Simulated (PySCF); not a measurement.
# 4-amino-1-fluorobenzene: geometry, NMR shifts, spin-spin couplings and electronic excitations

Wanted: the NMR shifts, spin-spin couplings and electronic excitations of 4-amino-1-fluorobenzene (`Nc1ccc(F)cc1`), by calculation.

Computed with PySCF 2.14.0, with density-fitted response routines of our own, on a single molecule in the gas phase. Atoms count from 0, in the outputs and in this text.

### Step 1. The molecule as given

14 atoms, charge 0, multiplicity 1; geometry from: GFN2-xTB.

Bonds of the start (Å): N0–C1 1.38, C1–C2 1.40, C2–C3 1.38, C3–C4 1.38, C4–F5 1.36, C4–C6 1.38, C6–C7 1.38, C7–C1 1.40, N0–H8 1.01, N0–H9 1.01, C2–H10 1.08, C3–H11 1.08, C6–H12 1.08, C7–H13 1.08.

### Step 2. Relaxing the molecule at PBE0-D3(BJ)/def2-SVP

The job: settings as JSON, then the geometry in Å.

```
{"job": {"xc": "PBE0", "basis": "def2-SVP", "d3": "d3bj", "grid": 1, "kind": "geom"}, "charge": 0, "multiplicity": 1}
N      2.296998    -0.232257     0.105963
C      0.927708    -0.091395     0.028037
C      0.331427     1.157672     0.213492
C     -1.042620     1.291416     0.207567
C     -1.824955     0.167949     0.014745
F     -3.174303     0.295303     0.006650
C     -1.264639    -1.081839    -0.173592
C      0.110201    -1.206564    -0.167191
H      2.844223     0.601229    -0.032301
H      2.687809    -1.065955    -0.300765
H      0.956565     2.025582     0.363735
H     -1.510878     2.252716     0.348486
H     -1.902207    -1.938541    -0.324451
H      0.563994    -2.175788    -0.312541
```

**Question.** This job is followed by: GIAO PBE0/pcSseg-1 NMR shielding, non-relativistic, gas phase; B3LYP/pcJ-1 indirect spin-spin coupling, non-relativistic, gas phase; TDDFT wB97X-D/def2-SVPD, vertical, gas phase, core orbitals frozen in the response; GIAO wB97X-D/pcSseg-1 NMR shielding, non-relativistic, gas phase. Predict these results of the whole session: point group; rotational constants (main isotopes); 13C shifts against TMS (PBE0/pcSseg-1, means over atoms taken as alike); 1H shifts against TMS (PBE0/pcSseg-1, means over atoms taken as alike); 15N shifts against NH3 (PBE0/pcSseg-1); 19F shifts against CFCl3 (PBE0/pcSseg-1); largest coupling of the table (B3LYP/pcJ-1); lowest singlet (wB97X-D/def2-SVPD); brightest single state of those computed; lowest triplet; vertical ionisation energy (ΔSCF); range of the shift of N0.

As calculated:

| quantity | value |
| --- | --- |
| point group | Cs |
| rotational constants (main isotopes) | 5.62, 1.45, 1.15 GHz |
| 13C shifts against TMS (PBE0/pcSseg-1, means over atoms taken as alike) | 162.0, 147.4, 121.5, 117.3 ppm |
| 1H shifts against TMS (PBE0/pcSseg-1, means over atoms taken as alike) | 6.92, 6.49, 2.93 ppm |
| 15N shifts against NH3 (PBE0/pcSseg-1) | 73.1 ppm |
| 19F shifts against CFCl3 (PBE0/pcSseg-1) | -130.4 ppm |
| measured, and computed on the same scale | C4 δ 156.7, 162.0; F5 δ -127.3, -130.4 ppm |
| largest coupling of the table (B3LYP/pcJ-1) | 1J(C,F) C4–F5, -303.0 Hz |
| lowest singlet (wB97X-D/def2-SVPD) | 4.70 eV (264 nm), f = 0.051 |
| brightest single state of those computed | state 6, 6.89 eV, f = 0.325 |
| lowest triplet | 3.75 eV |
| vertical ionisation energy (ΔSCF) | 7.92 eV |
| range of the shift of N0 | 68.3 to 73.1 ppm |

**Reading.** Over 4 steps the energy fell by 0.037 eV; of the close pairs, C4–F5 changed most, 1.355 to 1.338 Å. At PBE0/pcSseg-1: Shielding is most anisotropic at C1 (span 207 ppm, paramagnetic term -217 ppm). The one measured 13C shift is missed by +5.3 ppm (computed less measured, unscaled). The one measured 19F shift is missed by -3.1 ppm (computed less measured, unscaled). Vibration, temperature and solvent are missing from the calculation, and it holds one conformer, so part of the miss against the measured shifts is not the functional's. NICS(1)zz of -25 ppm above the planar ring from C1 marks a diatropic (aromatic) ring current. Of the pairs tabulated at B3LYP/pcJ-1, C4–F5 couples most strongly (-303.0 Hz; Fermi contact -306.7 Hz). The 4 measured couplings differ from the computed sizes by 19.5 Hz on average; vibrational averaging and surroundings are not included. At wB97X-D/def2-SVPD, the highest states lie near or above the ionisation energy, where they hang on the basis. ΔSCF puts the ionisation energy at 7.92 eV, 0.20 eV above −ε(HOMO). Across the 2 runs the shift of N0 moves most, between 68.3 (wB97X-D/pcSseg-1) and 73.1 ppm (PBE0/pcSseg-1). Part of that comes from the computed reference.

**Sources of the measured values.**

Viesser, Ducati, Tormena, Autschbach, PCCP 2018 (ESI) reports, for a solution: 13C shift of C4 in CDCl3 against TMS 156.69 ppm.

From G. Saielli, R. Bini, A. Bagno, Computational 19F NMR. 2. Organic compounds, RSC Adv. 2014, ESI (exp. from Berger-Braun-Kalinowski 1994 and Everett 1995): 19F shift of F5 against CFCl3 (phase not stated) -127.3 ppm.

Wall time of the runs with 14 atoms in the input: PBE0/pcSseg-1 NMR shielding, 17 s; wB97X-D/pcSseg-1 NMR shielding, 20 s; PBE0-D3(BJ)/def2-SVP geometry optimisation, 36 s; B3LYP/pcJ-1 indirect spin-spin coupling, 64 s; TDDFT wB97X-D/def2-SVPD, 65 s. They ran on one thread (processor not recorded). This isn't a like-for-like benchmark.
